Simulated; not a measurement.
# C₂H₇InO: single points with varied inputs

How do the results and run time of C₂H₇InO respond when the settings are drawn wide?

Program: an electronic-structure code, Gaussian basis. Level of theory: the settings change from run to run. These are calculated values, not measurements.

### Step 1. The geometry

An earlier PBE0-D4 in a triple-zeta def2 set relaxation fixed the geometry. In takes a core potential in def2 sets; no spin-orbit term is included.

SMILES `CC[O][InH2]`, 11 atoms, charge 0, spin multiplicity 1.

Atoms are counted from 1 here; the program's logs count them from 0.

Bond lengths: C1–C2 1.514 Å, C1–H5 1.095 Å, C1–H6 1.093 Å, C1–H7 1.094 Å, C2–O3 1.397 Å, C2–H8 1.100 Å, C2–H9 1.100 Å, O3–In4 1.986 Å, In4–H10 1.707 Å, In4–H11 1.710 Å. Angles: C2–C1–H5 111.3°, C2–C1–H6 110.5°, C2–C1–H7 111.4°, H5–C1–H6 107.8°, H5–C1–H7 108.0°, H6–C1–H7 107.8°, C1–C2–O3 115.5°, C1–C2–H8 108.9°, C1–C2–H9 108.9°, O3–C2–H8 108.7°, O3–C2–H9 108.4°, H8–C2–H9 106.2°, C2–O3–In4 131.2°, O3–In4–H10 107.5°, O3–In4–H11 118.9°, H10–In4–H11 133.6°.

### Step 2. B97/def2-TZVPP

The input, in.yaml:

```yaml
crystal:
  periodic: [false, false, false]
  atoms:
    - {symbol: C, position_ang: [-0.810536, 0.349347, 0.975285]}
    - {symbol: C, position_ang: [-0.362101, 1.058449, -0.284742]}
    - {symbol: O, position_ang: [0.552501, 0.358138, -1.075209]}
    - {symbol: In, position_ang: [1.325839, -1.460833, -0.881340]}
    - {symbol: H, position_ang: [0.037986, 0.131749, 1.631695]}
    - {symbol: H, position_ang: [-1.514162, 0.972190, 1.534481]}
    - {symbol: H, position_ang: [-1.311342, -0.596028, 0.744949]}
    - {symbol: H, position_ang: [-1.247016, 1.293461, -0.894819]}
    - {symbol: H, position_ang: [0.085838, 2.024533, -0.008834]}
    - {symbol: H, position_ang: [2.394356, -1.706209, -2.189119]}
    - {symbol: H, position_ang: [0.848628, -2.424787, 0.447651]}
basis:
  gaussian: {orbitals: def2-TZVPP}
hamiltonian: {xc: {name: B97}}
```

Launch:

```console
$ dft run in.yaml --threads 2 --pin off --events-out ev --progress --plain --max-ram 32768MiB --backend cpu
```

The program printed:

```text
Functional definition: B97
  name "B97"
  cite "Becke, J. Chem. Phys. 107, 8554 (1997) doi:10.1063/1.475007"
  parameter cx = 0.1943
  parameter cx0 = 0.8094
  parameter cx1 = 0.5073
  parameter cx2 = 0.7481
  parameter css0 = 0.1737
  parameter css1 = 2.3487
  parameter css2 = -2.4868
  parameter cos0 = 0.9454
  parameter cos1 = 0.7471
  parameter cos2 = -4.5961
  exchange = spin_sum(e_x_unif_s*poly(b97_u_x, cx0, cx1, cx2)) + cx*exact_x
  correlation = spin_sum(e_c_pw_same_spin*poly(b97_u_same, css0, css1, css2))
      + integral(e_c_pw_opposite_spin*poly(b97_u_opposite, cos0, cos1, cos2))
1389 factors; their error is unknown
mean field evaluation 1: about -9399.0803 eV, gradient 7.0e1 eV
mean field evaluation 2: about -9317.8661 eV, gradient 1.8e2 eV
mean field evaluation 4: about -9409.2541 eV, gradient 1.2e1 eV
mean field evaluation 8: about -9409.5476 eV, gradient 7.6e-2 eV
mean field evaluation 16: about -9409.5716 eV, gradient 7.6e-5 eV
mean field -9409.57164087 eV, -345.7953797652 hartree, gradient 7.6e-5 eV, S^2 0.000000; 0 other end points of the search recorded, 0 dependent functions left out
reference -9409.57167821 eV, -345.7953811376 hartree; 24, 24 occupied and 217, 217 virtual orbitals, 1389 factors
Total energy: -9409.57167821 eV, -345.7953811376 hartree
```

It took 9.5 s on 2 threads, shared host.

### Step 3. BHLYP/def2-mTZVPP

Options: a grid of angular degree 11, finite nuclei, D3(BJ) dispersion.

Changes to in.yaml since step 2:

```diff
@@ -15,3 +15,3 @@
 basis:
-  gaussian: {orbitals: def2-TZVPP}
-hamiltonian: {xc: {name: B97}}
+  gaussian: {orbitals: def2-mTZVPP, final_grid: {core_spheres: 5, valence_spheres: 4, degree: 11}, nuclear_model: gaussian}
+hamiltonian: {xc: {name: BHLYP}, dispersion: d3bj}
```

Same command.

The program printed:

```text
Functional definition: BHLYP
  name "BHLYP"
  cite "Becke, J. Chem. Phys. 98, 1372 (1993) doi:10.1063/1.464304"
  cite "Becke, Phys. Rev. A 38, 3098 (1988) doi:10.1103/PhysRevA.38.3098"
  cite "Lee, Yang & Parr, Phys. Rev. B 37, 785 (1988) doi:10.1103/PhysRevB.37.785"
  parameter a = 0.5
  exchange = (1 - a)*b88_x + a*exact_x
  correlation = lyp_c
1529 factors; their error is unknown
mean field evaluation 1: about -9398.5206 eV, gradient 5.8e1 eV
mean field evaluation 2: about -9383.1303 eV, gradient 1.0e2 eV
mean field evaluation 4: about -9405.1968 eV, gradient 4.7e0 eV
mean field evaluation 8: about -9405.2455 eV, gradient 6.7e-2 eV
mean field evaluation 16: about -9405.3418 eV, gradient 1.1e-4 eV
mean field -9405.34175403 eV, -345.6399342909 hartree, gradient 1.2e-5 eV, S^2 0.000000; 0 other end points of the search recorded, 0 dependent functions left out
reference -9405.34191554 eV, -345.6399402263 hartree; 24, 24 occupied and 109, 109 virtual orbitals, 1529 factors
Total energy: -9405.62646423 eV, -345.6503971977 hartree
```

It took 2.1 s on 2 threads, shared host.

### Step 4. r2SCAN0/def2-TZVPP

Options: atoms shaken by 0.03 Å.

The input, in.yaml:

```yaml
crystal:
  periodic: [false, false, false]
  atoms:
    - {symbol: C, position_ang: [-0.823034, 0.311321, 1.000628]}
    - {symbol: C, position_ang: [-0.350118, 1.066337, -0.223819]}
    - {symbol: O, position_ang: [0.576207, 0.374577, -1.083922]}
    - {symbol: In, position_ang: [1.273553, -1.474447, -0.858727]}
    - {symbol: H, position_ang: [0.030858, 0.149374, 1.668909]}
    - {symbol: H, position_ang: [-1.437912, 0.927346, 1.550318]}
    - {symbol: H, position_ang: [-1.339450, -0.556449, 0.791388]}
    - {symbol: H, position_ang: [-1.221743, 1.341987, -0.898486]}
    - {symbol: H, position_ang: [0.078053, 2.038636, -0.006108]}
    - {symbol: H, position_ang: [2.369056, -1.725536, -2.196856]}
    - {symbol: H, position_ang: [0.868610, -2.465526, 0.446858]}
basis:
  gaussian: {orbitals: def2-TZVPP}
hamiltonian: {xc: {name: r2SCAN0}}
```

Same command.

The program printed, shortened:

```text
Functional definition: r2SCAN0
  name "r2SCAN0"
  cite "Bursch, Neugebauer, Ehlert & Grimme, J. Chem. Phys. 156, 134105 (2022) doi:10.1063/5.0086040"
  cite "Furness, Kaplan, Ning, Perdew & Sun, J. Phys. Chem. Lett. 11, 8208 (2020) doi:10.1021/acs.jpclett.0c02405"
  cite "Furness, Kaplan, Ning, Perdew & Sun, J. Phys. Chem. Lett. 11, 9248 (2020) doi:10.1021/acs.jpclett.0c03077"
  parent r2scan
[...]
1405 factors; their error is unknown
[...]
mean field -9408.16986704 eV, -345.7438655271 hartree, gradient 4.8e-5 eV, S^2 0.000000; 0 other end points of the search recorded, 0 dependent functions left out
reference -9408.16988117 eV, -345.7438660465 hartree; 24, 24 occupied and 217, 217 virtual orbitals, 1405 factors
Total energy: -9408.16988117 eV, -345.7438660465 hartree
```

Run time: 8 s. Hardware: 2 threads, shared host.

### Step 5. wB97X-V/def2-mTZVP

Set apart from the defaults: finite nuclei, high accuracy, the search for lower states set to off.

The input, in.yaml:

```yaml
crystal:
  periodic: [false, false, false]
  atoms:
    - {symbol: C, position_ang: [-0.810536, 0.349347, 0.975285]}
    - {symbol: C, position_ang: [-0.362101, 1.058449, -0.284742]}
    - {symbol: O, position_ang: [0.552501, 0.358138, -1.075209]}
    - {symbol: In, position_ang: [1.325839, -1.460833, -0.881340]}
    - {symbol: H, position_ang: [0.037986, 0.131749, 1.631695]}
    - {symbol: H, position_ang: [-1.514162, 0.972190, 1.534481]}
    - {symbol: H, position_ang: [-1.311342, -0.596028, 0.744949]}
    - {symbol: H, position_ang: [-1.247016, 1.293461, -0.894819]}
    - {symbol: H, position_ang: [0.085838, 2.024533, -0.008834]}
    - {symbol: H, position_ang: [2.394356, -1.706209, -2.189119]}
    - {symbol: H, position_ang: [0.848628, -2.424787, 0.447651]}
basis:
  gaussian: {orbitals: def2-mTZVP, nuclear_model: gaussian}
hamiltonian: {xc: {name: wB97X-V}}
accuracy: high
scf: {lower_state_search: off}
output: {forces: true}
```

Same command.

The program printed, shortened:

```text
Functional definition: wB97X-V
  name "wB97X-V"
  cite "Mardirossian & Head-Gordon, Phys. Chem. Chem. Phys. 16, 9904 (2014) doi:10.1039/C3CP54374A"
  cite "Becke, J. Chem. Phys. 107, 8554 (1997) doi:10.1063/1.475007"
  cite "Vydrov & Van Voorhis, J. Chem. Phys. 133, 244103 (2010) doi:10.1063/1.3521275"
[...]
      + integral(e_c_pw_opposite_spin*poly(b97_u_opposite, cos0, cos1)) + vv10(b, c)
[...]
2618 factors; integrals over basis functions are off by at most 3.7e-9 eV
506 factors; integrals over basis functions are off by at most 1.8e-9 eV
[...]
mean field -9408.02645449 eV, -345.7385952132 hartree, gradient 3.8e-8 eV, S^2 0.000000; 0 other end points of the search recorded, 0 dependent functions left out
[...]
reference -9408.02645421 eV, -345.7385952030 hartree; 24, 24 occupied and 95, 95 virtual orbitals, 2618 factors
Total energy: -9408.02645421 eV, -345.7385952030 hartree
[...]
Atom 2 at     0.552501     0.358138    -1.075209 Å, force     0.213348    -0.103413    -0.219005 eV/Å
Atom 3 at     1.325839    -1.460833    -0.881340 Å, force     0.052935    -0.082063    -0.016101 eV/Å
Atom 4 at     0.037986     0.131749     1.631695 Å, force     0.032976    -0.008783     0.032010 eV/Å
Atom 5 at    -1.514162     0.972190     1.534481 Å, force    -0.029065     0.024284     0.024077 eV/Å
Atom 6 at    -1.311342    -0.596028     0.744949 Å, force    -0.026106    -0.038328    -0.005299 eV/Å
Atom 7 at    -1.247016     1.293461    -0.894819 Å, force    -0.026459     0.010113    -0.004592 eV/Å
Atom 8 at     0.085838     2.024533    -0.008834 Å, force    -0.000200     0.025132     0.014446 eV/Å
Atom 9 at     2.394356    -1.706209    -2.189119 Å, force     0.019295    -0.046034     0.002985 eV/Å
Atom 10 at     0.848628    -2.424787     0.447651 Å, force     0.013957    -0.033788     0.005455 eV/Å
Dipole moment:    -0.027137    -0.248296     0.211566 e Å
Checks for a lower state left out: stability, starts, cluster_reference, orbital_swaps, neighbouring_geometries, increment
```

Wall time 33 s (2 threads, shared host).

Largest force 0.411 eV/Å, dipole 1.57 D.

### Step 6. RPBE/def2-mTZVPP

Options: unrestricted orbitals, a point charge of -1.00 e beside it.

Changes to in.yaml since step 5:

```diff
@@ -15,6 +15,4 @@
 basis:
-  gaussian: {orbitals: def2-mTZVP, nuclear_model: gaussian}
-hamiltonian: {xc: {name: wB97X-V}}
-accuracy: high
-scf: {lower_state_search: off}
-output: {forces: true}
+  gaussian: {orbitals: def2-mTZVPP, point_charges: [{charge: -1.00, position_ang: [6.510, -0.575, -0.873]}]}
+magnetization: {spin_polarized: true, initial_magnetization: 0}
+hamiltonian: {xc: {name: RPBE}}
```

Launched as before.

The program printed:

```text
Functional definition: RPBE
  name "RPBE"
  cite "Hammer, Hansen & Nørskov, Phys. Rev. B 59, 7413 (1999) doi:10.1103/PhysRevB.59.7413"
  cite "Perdew, Burke & Ernzerhof, Phys. Rev. Lett. 77, 3865 (1996) doi:10.1103/PhysRevLett.77.3865"
  parameter kappa = 0.804
  parameter beta = 0.06672455060314922
  exchange = rpbe_x(kappa = kappa, mu = beta*pi^2/3)
  correlation = pbe_c(beta = beta)
1289 factors; their error is unknown
mean field evaluation 1: about -9398.8078 eV, gradient 5.5e1 eV
mean field evaluation 2: about -9223.2602 eV, gradient 1.6e2 eV
mean field evaluation 4: about -9410.9133 eV, gradient 1.6e1 eV
mean field evaluation 8: about -9411.8809 eV, gradient 7.4e-2 eV
mean field evaluation 16: about -9411.8536 eV, gradient 5.1e-5 eV
mean field -9411.85362043 eV, -345.8792409673 hartree, gradient 1.1e-5 eV, S^2 0.000000; 0 other end points of the search recorded, 0 dependent functions left out
reference -9411.85368648 eV, -345.8792433945 hartree; 24, 24 occupied and 109, 109 virtual orbitals, 1289 factors
Total energy: -9411.85368648 eV, -345.8792433945 hartree
```

Run time: 3.5 s. Hardware: 2 threads, shared host.

⟨S²⟩ 0.000.

### Step 7. wB97M-V/def2-mTZVP

Options: a point charge of 0.50 e beside it.

Changes to in.yaml since step 6:

```diff
@@ -15,4 +15,3 @@
 basis:
-  gaussian: {orbitals: def2-mTZVPP, point_charges: [{charge: -1.00, position_ang: [6.510, -0.575, -0.873]}]}
-magnetization: {spin_polarized: true, initial_magnetization: 0}
-hamiltonian: {xc: {name: RPBE}}
+  gaussian: {orbitals: def2-mTZVP, point_charges: [{charge: 0.50, position_ang: [7.043, 0.547, -0.149]}]}
+hamiltonian: {xc: {name: wB97M-V}}
```

Launched as before.

The program printed, shortened:

```text
Functional definition: wB97M-V
  name "wB97M-V"
  cite "Mardirossian & Head-Gordon, J. Chem. Phys. 144, 214110 (2016) doi:10.1063/1.4952647"
  cite "Becke, J. Chem. Phys. 107, 8554 (1997) doi:10.1063/1.475007"
  cite "Vydrov & Van Voorhis, J. Chem. Phys. 133, 244103 (2010) doi:10.1063/1.3521275"
  # Of w^i u^j: cxij and so on, Table III.
[...]
  gx(w, u) = 1 - cx + cx01*u + cx10*w
  gss(w, u) = css00 + css04*u^4 + css10*w + css20*w^2 + css43*w^4*u^3
  gos(w, u) = cos00 + cos10*w + (cos20 + cos21*u)*w^2 + (cos60 + cos61*u)*w^6
[...]
      + integral(e_c_pw_mod_opposite_spin*gos(b97_w_opposite, b97_u_opposite)) + vv10(b, c)
1226 factors; their error is unknown
359 factors; integrals over basis functions are off by at most 9.2e-6 eV
[...]
mean field -9406.30427199 eV, -345.6753061737 hartree, gradient 7.3e-5 eV, S^2 0.000000; 0 other end points of the search recorded, 0 dependent functions left out
reference -9406.30434508 eV, -345.6753088594 hartree; 24, 24 occupied and 95, 95 virtual orbitals, 1226 factors
Total energy: -9406.30434508 eV, -345.6753088594 hartree
```

It took 9.5 s on 2 threads, shared host.

[end of part 1 of 2]
